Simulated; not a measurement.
A first try at a comparison of functionals at one structure of CuI, space group P6_3mc, using the program, Python API.

`xc.py`
```python
"""One structure of CuI under several functionals."""

import dft as az
from pymatgen.core import Lattice, Structure
from pymatgen.io.ase import AseAtomsAdaptor

SETTINGS = {
    "cutoff": 30,
    "mesh": (6, 6, 4),
    "occupations": "fixed",
    "max_scf": 80,
}


def main() -> None:
    pmg_structure = Structure(
        Lattice([(4.31, 0.0, 0.0), (-2.155, 3.73256949, 0.0), (0.0, 0.0, 7.09)]),
        ["Cu", "Cu", "I", "I"],
        [
            (1 / 3, 2 / 3, 0.0),
            (2 / 3, 1 / 3, 0.5),
            (1 / 3, 2 / 3, 0.385),
            (2 / 3, 1 / 3, 0.885),
        ],
    )
    structure = az.Crystal.from_ase(AseAtomsAdaptor.get_atoms(pmg_structure))

    job = (
        structure.calculation()
        .basis(SETTINGS["cutoff"])
        .kpoints(*SETTINGS["mesh"], center="gamma")
        .occupations(SETTINGS["occupations"])
        .pseudopotentials("paw")
        .scf(max_iterations=SETTINGS["max_scf"])
        .stress()
    )

    rows = []
    for value in ["pbesol", "blyp", "lda"]:
        report = job.functional(value).run().report
        rows.append((value, report["free_energy_ev"] / len(report["lattice"]["sites"]), report["n_iterations"], sum(report["stress_gpa"][i][i] for i in range(3)) / 3, report["n_kpoints"]))

    print("  functional   F/atom (eV)    iterations       P (GPa)      k-points")
    for row in rows:
        print(f"{str(row[0]):>12s}  {row[1]:12.5f}  {row[2]:12d}  {row[3]:12.3f}  {row[4]:12d}")


if __name__ == "__main__":
    main()
```

```console
$ python xc.py
Traceback (most recent call last):
  File "xc.py", line 49, in <module>
    main()
    ~~~~^^
  File "xc.py", line 40, in main
    report = job.functional(value).run().report
             ~~~~~~~~~~~~~~~~~~~~~~~~~^^
  ...
dft.RefusalError: inconsistent input (scf.occupations.method, basis.ecutwfc, kpoints): 36 bands leave no empty one above the 36 bands per channel that the deck's 72 electrons occupy, and this run, which fills by count (scf.occupations.method: fixed, or a smearing whose scf.occupations.width lies below the step floor), reads the lowest empty level; raise basis.ecutwfc until the smallest per-k basis, which caps the automatic band count, holds at least 37 plane waves
```
(Library frames cut from the traceback.)

What is wrong, and how is it mended?

The fault: a cutoff meant in rydberg is read as eV, so the basis is far too small. Mended:

```diff
--- before
+++ after
@@ -7,3 +7,3 @@
 SETTINGS = {
-    "cutoff": 30,
+    "cutoff": 510,
     "mesh": (6, 6, 4),
```

After the fix:

```console
$ python xc.py
  functional   F/atom (eV)    iterations       P (GPa)      k-points
      pbesol   -7010.61497             8        -3.199            21
        blyp   -7082.65056             8         2.666            21
         lda   -6955.83591             8        -4.964            21
```

Reading the output:
- No spin polarisation was allowed.
- Pressure is positive in compression.
- Without a Hubbard U or exact exchange, semilocal functionals often make such 3d compounds metallic or too weakly gapped.
- The starting cell is as deposited in a crystallographic database; the results hold for this polymorph, which needn't be the stable one.
- Total energies of different functionals can't be compared; pressures, moments and gaps at this one structure can.
- Run time: 34 s on 1 thread of Arm Neoverse V1 (shared host), peak memory 0.53 GiB.
